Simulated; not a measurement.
# CH₄As (doublet): correlated methods under varied settings, part 2 of 2

Gaussian basis; the settings change from run to run.

### Step 7. CCSD on UHF/cc-pVDZ

The input, in.yaml:

```yaml
crystal:
  periodic: [false, false, false]
  atoms:
    - {symbol: C, position_ang: [0.000000, -0.031759, 1.630734]}
    - {symbol: As, position_ang: [0.000000, 0.026825, -0.335621]}
    - {symbol: H, position_ang: [-0.886340, -0.553826, 1.995085]}
    - {symbol: H, position_ang: [0.000000, 0.987067, 2.017353]}
    - {symbol: H, position_ang: [0.886340, -0.553826, 1.995085]}
    - {symbol: H, position_ang: [0.000000, -1.494918, -0.492322]}
basis:
  gaussian: {orbitals: cc-pVDZ, fitting: {mean_field: def2-universal-jkfit}}
magnetization: {spin_polarized: true, initial_magnetization: 1}
correlation: {method: ccsd, electrons: outside_noble_gas}
```

Command:

```console
$ dft run in.yaml --threads 1 --pin off --events-out ev --progress --plain --max-ram 2393MiB
```

What it wrote:

```text
Functional definition: HF
  name "HF"
  cite "Fock, Z. Phys. 61, 126 (1930) doi:10.1007/BF01340294"
  parent pbe
  exchange = exact_x
  correlation = 0
413 factors; integrals over basis functions are off by at most 3.8e-1 eV
mean field evaluation 1: about -61887.0025 eV, gradient 1.3e1 eV
mean field evaluation 2: about -61887.9919 eV, gradient 5.1e0 eV
mean field evaluation 4: about -61888.1817 eV, gradient 3.3e-1 eV
mean field evaluation 8: about -61887.0036 eV, gradient 1.3e1 eV
mean field evaluation 16: about -61885.1502 eV, gradient 6.0e-1 eV
mean field evaluation 32: about -61885.1595 eV, gradient 7.1e-2 eV
mean field -61888.18392280 eV, -2274.3488098451 hartree, gradient 2.4e-6 eV, S^2 0.762989; 1 other end points of the search recorded, 0 dependent functions left out
determinant -61888.18392280 eV, -2274.3488098451 hartree, with singles and doubles -61895.73776296 eV, -2274.6264083509 hartree
determinant -61885.16002881 eV, -2274.2376837909 hartree, with singles and doubles -61892.76443102 eV, -2274.5171404173 hartree
15 core orbitals not correlated: weight in the atoms' cores, before any rotation towards them, 1.000 or more for the frozen orbitals, at most 0.000 for the correlated occupied ones
reference -61888.18392280 eV, -2274.3488098451 hartree; 7, 6 occupied and 39, 40 virtual orbitals, 413 factors
second order -6.56278176 eV of doubles, -0.00000000 eV of singles
cycle   1  -7.55380084 eV  change    3.9e-5 eV  update   2.2e-4
cycle   2  -7.55377262 eV  change    2.8e-5 eV  update   1.3e-4
cycle   3  -7.55374596 eV  change    2.7e-5 eV  update   4.3e-5
cycle   4  -7.55374981 eV  change   -3.9e-6 eV  update   1.5e-5
cycle   5  -7.55376905 eV  change   -1.9e-5 eV  update   4.6e-6
cycle   6  -7.55377289 eV  change   -3.8e-6 eV  update   1.9e-6
Total energy: -61895.73769569 eV, -2274.6264058788 hartree
```

Wall time 4.7 s (1 thread of Arm Neoverse N1, shared host).

From the report: ⟨S²⟩ of the determinant 0.763 (pure doublet: 0.75); correlation -7.5538 eV; T1 0.011; largest double amplitude 0.04.

### Step 8. CCSD(T) on UHF/cc-pVDZ

Edit in.yaml of step 7 so:

```diff
@@ -10,4 +10,5 @@
 basis:
-  gaussian: {orbitals: cc-pVDZ, fitting: {mean_field: def2-universal-jkfit}}
+  gaussian: {orbitals: cc-pVDZ}
 magnetization: {spin_polarized: true, initial_magnetization: 1}
-correlation: {method: ccsd, electrons: outside_noble_gas}
+correlation: {method: ccsd_t, electrons: valence}
+output: {forces: true}
```

The command is unchanged.

What it wrote:

```text
Functional definition: HF
  name "HF"
  cite "Fock, Z. Phys. 61, 126 (1930) doi:10.1007/BF01340294"
  parent pbe
  exchange = exact_x
  correlation = 0
633 factors; integrals over basis functions are off by at most 1.2e-3 eV
mean field evaluation 1: about -61886.9711 eV, gradient 1.3e1 eV
mean field evaluation 2: about -61887.0037 eV, gradient 1.3e1 eV
mean field evaluation 4: about -61888.1555 eV, gradient 1.7e0 eV
mean field evaluation 8: about -61888.1848 eV, gradient 1.2e-1 eV
mean field evaluation 16: about -61888.1471 eV, gradient 3.3e-1 eV
mean field evaluation 32: about -61885.1615 eV, gradient 7.2e-3 eV
mean field -61888.18524279 eV, -2274.3488583539 hartree, gradient 7.8e-6 eV, S^2 0.762990; 1 other end points of the search recorded, 0 dependent functions left out
determinant -61888.18524279 eV, -2274.3488583539 hartree, with singles and doubles -61896.20254681 eV, -2274.6434888423 hartree
determinant -61885.16148491 eV, -2274.2377373015 hartree, with singles and doubles -61893.22840657 eV, -2274.5341912046 hartree
10 core orbitals not correlated: weight in the atoms' cores, before any rotation towards them, 1.000 or more for the frozen orbitals, at most 0.000 for the correlated occupied ones
reference -61888.18524279 eV, -2274.3488583539 hartree; 12, 11 occupied and 39, 40 virtual orbitals, 633 factors
second order -7.06009682 eV of doubles, -0.00000000 eV of singles
cycle   1  -8.01723764 eV  change    6.6e-5 eV  update   2.3e-4
cycle   2  -8.01722607 eV  change    1.2e-5 eV  update   1.3e-4
cycle   3  -8.01718904 eV  change    3.7e-5 eV  update   4.6e-5
cycle   4  -8.01719130 eV  change   -2.3e-6 eV  update   1.6e-5
cycle   5  -8.01721315 eV  change   -2.2e-5 eV  update   4.7e-6
cycle   6  -8.01721701 eV  change   -3.9e-6 eV  update   1.9e-6
cycle   7  -8.01721384 eV  change    3.2e-6 eV  update   6.9e-7
perturbative correction -0.22138859 eV, -0.0081358806 hartree
the calculation of the forces begins
Total energy: -61896.42384522 eV, -2274.6516214088 hartree
Atom 0 at     0.000000    -0.031759     1.630734 Å, force    -0.000000    -0.021454    -0.191413 eV/Å
Atom 1 at     0.000000     0.026825    -0.335621 Å, force    -0.000000     0.072784    -0.395916 eV/Å
Atom 2 at    -0.886340    -0.553826     1.995085 Å, force    -0.409767    -0.236341     0.190123 eV/Å
Atom 3 at     0.000000     0.987067     2.017353 Å, force     0.000000     0.474756     0.203986 eV/Å
Atom 4 at     0.886340    -0.553826     1.995085 Å, force     0.409767    -0.236341     0.190123 eV/Å
Atom 5 at     0.000000    -1.494918    -0.492322 Å, force    -0.000000    -0.053404     0.003096 eV/Å
Dipole moment:    -0.000000    -0.056698     0.191486 e Å
```

Run time: 44 s. Hardware: 1 thread of Arm Neoverse N1, shared host; peak memory 0.3 GiB.

From the report: ⟨S²⟩ of the determinant 0.763 (pure doublet: 0.75); correlation -8.2386 eV; T1 0.008; largest double amplitude 0.04.

### Step 9. CCSDT(Q)/B on ROHF/STO-3G

Edit in.yaml of step 8 so:

```diff
@@ -10,5 +10,5 @@
 basis:
-  gaussian: {orbitals: cc-pVDZ}
-magnetization: {spin_polarized: true, initial_magnetization: 1}
-correlation: {method: ccsd_t, electrons: valence}
-output: {forces: true}
+  gaussian: {orbitals: STO-3G}
+magnetization: {spin_polarized: false, initial_magnetization: 1}
+correlation: {method: ccsdt_q_b, electrons: valence, diis_vectors: 2}
+scf: {omitted_lower_state_checks: [cluster_reference]}
```

Same command.

What it wrote:

```text
Functional definition: HF
  name "HF"
  cite "Fock, Z. Phys. 61, 126 (1930) doi:10.1007/BF01340294"
  parent pbe
  exchange = exact_x
  correlation = 0
these checks for a lower state are left out or cut short: cluster_reference
379 factors; integrals over basis functions are off by at most 4.8e-8 eV
mean field evaluation 1: about -61197.9478 eV, gradient 8.3e0 eV
mean field evaluation 2: about -61197.9968 eV, gradient 8.2e0 eV
mean field evaluation 4: about -61198.3547 eV, gradient 6.0e-1 eV
mean field evaluation 8: about -61198.3561 eV, gradient 2.6e-6 eV
mean field -61198.35607192 eV, -2248.9981039075 hartree, gradient 3.0e-6 eV, S^2 0.750000; 0 other end points of the search recorded, 0 dependent functions left out
10 core orbitals not correlated: weight in the atoms' cores, before any rotation towards them, 1.000 or more for the frozen orbitals, at most 0.000 for the correlated occupied ones
reference -61198.35607192 eV, -2248.9981039075 hartree; 12, 11 occupied and 5, 6 virtual orbitals, 379 factors
second order -2.14159995 eV of doubles, -0.02080000 eV of singles
cycle   1  -2.68831748 eV  change   -5.3e-1 eV  update   5.8e-2
cycle   2  -2.97854558 eV  change   -2.9e-1 eV  update   2.4e-2
cycle   3  -2.99419447 eV  change   -1.6e-2 eV  update   5.3e-3
cycle   4  -2.99696042 eV  change   -2.8e-3 eV  update   2.3e-3
cycle   5  -2.99745277 eV  change   -4.9e-4 eV  update   1.0e-3
cycle   6  -2.99731962 eV  change    1.3e-4 eV  update   5.1e-4
cycle   7  -2.99702815 eV  change    2.9e-4 eV  update   2.5e-4
cycle   8  -2.99684620 eV  change    1.8e-4 eV  update   1.1e-4
cycle   9  -2.99674941 eV  change    9.7e-5 eV  update   5.9e-5
cycle  10  -2.99670594 eV  change    4.3e-5 eV  update   3.7e-5
cycle  11  -2.99668482 eV  change    2.1e-5 eV  update   2.2e-5
cycle  12  -2.99667360 eV  change    1.1e-5 eV  update   1.3e-5
cycle  13  -2.99666955 eV  change    4.1e-6 eV  update   9.3e-6
cycle  14  -2.99666968 eV  change   -1.4e-7 eV  update   6.3e-6
cycle  15  -2.99667076 eV  change   -1.1e-6 eV  update   4.3e-6
cycle  16  -2.99667166 eV  change   -8.9e-7 eV  update   3.1e-6
cycle  17  -2.99667225 eV  change   -5.9e-7 eV  update   1.9e-6
perturbative correction -0.00243547 eV, -0.0000895020 hartree
Total energy: -61201.35517965 eV, -2249.1083190835 hartree
Checks for a lower state left out: cluster_reference
```

It took 17 s on 1 thread of Arm Neoverse N1, shared host; peak memory 0.43 GiB.

From the report: correlation -2.9991 eV; T1 0.007; largest double amplitude 0.07.

### Step 10. BCCD on ROHF/cc-pVDZ

Edit in.yaml of step 9 so:

```diff
@@ -10,5 +10,4 @@
 basis:
-  gaussian: {orbitals: STO-3G}
+  gaussian: {orbitals: cc-pVDZ, point_charges: [{charge: 0.50, position_ang: [4.796, 0.920, 0.045]}]}
 magnetization: {spin_polarized: false, initial_magnetization: 1}
-correlation: {method: ccsdt_q_b, electrons: valence, diis_vectors: 2}
-scf: {omitted_lower_state_checks: [cluster_reference]}
+correlation: {method: bccd, electrons: outside_noble_gas}
```

Same command.

What it wrote:

```text
Functional definition: HF
  name "HF"
  cite "Fock, Z. Phys. 61, 126 (1930) doi:10.1007/BF01340294"
  parent pbe
  exchange = exact_x
  correlation = 0
633 factors; integrals over basis functions are off by at most 1.2e-3 eV
mean field evaluation 1: about -61886.9786 eV, gradient 1.8e1 eV
mean field evaluation 2: about -61887.0112 eV, gradient 1.8e1 eV
mean field evaluation 4: about -61888.0728 eV, gradient 2.0e0 eV
mean field evaluation 8: about -61888.0895 eV, gradient 4.0e-4 eV
mean field evaluation 16: about -61888.0889 eV, gradient 3.5e-1 eV
mean field evaluation 32: about -61885.0998 eV, gradient 5.4e-3 eV
mean field -61888.08952710 eV, -2274.3453408671 hartree, gradient 2.4e-6 eV, S^2 0.750000; 1 other end points of the search recorded, 0 dependent functions left out
mean field evaluation 64: about -61888.1987 eV, gradient 3.3e-1 eV
determinant -61888.08952710 eV, -2274.3453408671 hartree, with singles and doubles -61895.75086064 eV, -2274.6268896818 hartree
determinant -61885.09984479 eV, -2274.2354720689 hartree, with singles and doubles -61892.84647494 eV, -2274.5201554760 hartree
15 core orbitals not correlated: weight in the atoms' cores, before any rotation towards them, 1.000 or more for the frozen orbitals, at most 0.000 for the correlated occupied ones
reference -61888.08952710 eV, -2274.3453408671 hartree; 7, 6 occupied and 39, 40 virtual orbitals, 633 factors
second order -6.62673059 eV of doubles, -0.06422741 eV of singles
cycle   1  -7.65701883 eV  change    4.3e-3 eV  update   2.9e-3
cycle   2  -7.65641341 eV  change    6.1e-4 eV  update   9.9e-4
cycle   3  -7.65618707 eV  change    2.3e-4 eV  update   5.4e-4
cycle   4  -7.65599872 eV  change    1.9e-4 eV  update   2.2e-4
cycle   5  -7.65606380 eV  change   -6.5e-5 eV  update   8.3e-5
cycle   6  -7.65606799 eV  change   -4.2e-6 eV  update   3.3e-5
cycle   7  -7.65606692 eV  change    1.1e-6 eV  update   1.6e-5
cycle   8  -7.65606919 eV  change   -2.3e-6 eV  update   8.6e-6
Total energy: -61895.74559629 eV, -2274.6266962206 hartree
```

Wall time 8 s (1 thread of Arm Neoverse N1, shared host).

From the report: correlation -7.6561 eV; largest double amplitude 0.04.

### Step 11. The runs in one table

Where basis and cores are those of an earlier UCCSDT(Q)/cc-pVDZ run (-61895.9721 eV), and the state is the same kind, the miss against it is given. † marks a result that the program doubts.

| level | correlated | functions | energy (eV) | from UCCSDT(Q) (meV) | time |
| --- | --- | --- | --- | --- | --- |
| MRCISD+Q(1,2)/STO-3G † | outside noble gas | 27 | -61201.3546 |  | 1 s |
| BCCD on UHF/cc-pVDZ | outside noble gas | 61 | -61895.7328 | 239.3 | 3.7 s |
| HF/6-31G |  | 46 | -61878.8375 |  | 0.61 s |
| CISD/cc-pVDZ | outside noble gas | 61 | -61895.0723 | 899.7 | 15 s |
| CCSD on ROHF/cc-pVDZ | outside noble gas | 61 | -61895.7351 | 237.0 | 15 s |
| CCSD on UHF/cc-pVDZ | outside noble gas | 61 | -61895.7377 | 234.4 | 4.7 s |
| CCSD(T) on UHF/cc-pVDZ | valence | 61 | -61896.4238 |  | 44 s |
| CCSDT(Q)/B on ROHF/STO-3G | valence | 27 | -61201.3552 |  | 17 s |
| BCCD on ROHF/cc-pVDZ (beside a point charge) | outside noble gas | 61 | -61895.7456 |  | 8 s |

### Step 12. Results

The summary covers parts 1 to 2.

| quantity | value |
| --- | --- |
| runs | 9 |
| quickest | HF/6-31G, 0.61 s |
| slowest | CCSD(T) on UHF/cc-pVDZ, 44 s |

**Reading.** Total energies in different bases, with other cores or another treatment of relativity can't be set against each other. CCSD(T) on UHF/cc-pVDZ took 72 times as long as HF/6-31G; the jobs differ in more than the method. Among the correlated runs with a miss given, it spans +234 to +900 meV.
